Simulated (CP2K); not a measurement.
MoRu under changes of volume

One of the cells (14.910 Å³/atom); the others are scaled copies at fixed shape and fractional positions:

```
Ru Mo
1.0
     2.77741    0.00000    0.00000
    -1.38871    2.40531    0.00000
     0.00000    0.00000    4.46371
Ru Mo
1 1
Cartesian
  0.0000 1.6035 2.2319
  1.3887 0.8018 0.0000
```

The cell comes from a database or a generator and needn't be the stable form of this composition.

```yaml
Program: CP2K 2026.2
Functional: PBEsol
Potentials_or_basis: POTENTIAL_UZH Ru GTH-PBE-q16, Mo GTH-PBE-q14; TZVP-MOLOPT-PBE-GTH basis
Density_cutoff: 6123 eV
k_mesh: 11 × 11 × 6
Occupations: fermi-dirac, width 0.05 eV
Spin: no spin polarisation
```

```csv
volume (Å³/atom),energy over the lowest point (meV/atom),pressure (GPa)
14.015,12.26,10.2
14.314,0.00,3.2
14.612,?,?
14.910,11.02,-8.6
15.208,31.82,-13.6
15.506,61.34,-18.0
15.805,98.65,-22.0
```

**Question.** What does the run at 14.612 Å³/atom give?

**Answer.** Energy over the lowest point 0.03 meV/atom; pressure -3.0 GPa.

Worked out: A Birch-Murnaghan fit of order 3 (a polynomial in V^(-2/3)) to the other rows has its minimum at 14.46 Å³/atom with B0 = V·E''(V) = 303 GPa and B' = 4.6 at fixed shape and positions, which overstates the stiffness. It gives 0.03 meV/atom at 14.612 Å³/atom, against the run's 0.03, and -dE/dV = -3.1 GPa, against -3.0.

Energies are extrapolated to zero smearing.

Caveats: the potentials were made for another functional, which shifts forces and pressure; the basis of atomic orbitals isn't converged, which shifts pressures, moduli and gaps.

Cost: 7 timed runs behind this (PBEsol single point; inputs of 2 atoms) took 81 s to 2.1 min of wall time each (median 91 s), on one thread of Intel Xeon 6975P-C (Granite Rapids). Launch command: `OMP_NUM_THREADS=1 cp2k.psmp -i moru_eos.inp -o moru_eos.out`. The hosts were shared with other jobs, which can slow a run.
